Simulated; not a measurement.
# Te in [Kr] 4d10 5s2 5p4: an all-electron calculation

Aim: the levels, the sizes of the orbitals and the parts of the energy of neutral tellurium.

Program: a radial shooting solver on a logarithmic mesh, Libxc functionals. Level of theory: Dirac Kohn-Sham, LDA (Slater exchange, Perdew-Wang correlation), spin-unpolarised, spherical densities, finite nucleus; open shells fill j = l - 1/2 first. These are calculated values, not measurements, unless marked.

## 1. The system

| Item | Value |
| --- | --- |
| element | tellurium (Z = 52) |
| charge | 0 |
| electrons | 52 |
| configuration | [Kr] 4d10 5s2 5p4 |
| nuclear rms radius | 4.7423 fm |

## 2. The calculation

The run's settings:

```text
Z 52
configuration [Kr] 4d10 5s2 5p4
relativity Dirac
functional lda,pw
spin unpolarised
j_filling energy
nucleus finite rms 4.7423 fm
c 137.035999084
```

Q: Predict the outcome of this run.

The runs gave:

```
                        quantity                   value
                    total energy     -6790.97774 hartree
exchange-correlation share of it                  2.51 %
                            −T/E                  1.0572
          highest occupied level        5p3/2, -5.770 eV
    most extended occupied level  5p3/2, <r> = 2.72 bohr
 radius at density 0.001 e/bohr³               4.61 bohr
    maxima of the radial density                       4
         ionisation energy, NIST         9.010 (exp.) eV
```

The radial density shows 4 maxima for 5 occupied principal shells; where shells overlap, one shows as a shoulder or not at all. Relativity lifts −T/E to 1.057. The top level binds by 5.770 eV, 64 % of the NIST ionisation energy of 9.010 eV; the potential of a semilocal functional falls off too fast, so its top eigenvalue is too shallow. Spin polarisation and multiplet splitting are left out.

**Sources of the measured values.**

From NIST: ionisation energy of Te 9.00981 eV.

Cost: the run behind this took 0.16 s of wall time on one thread (processor not recorded).
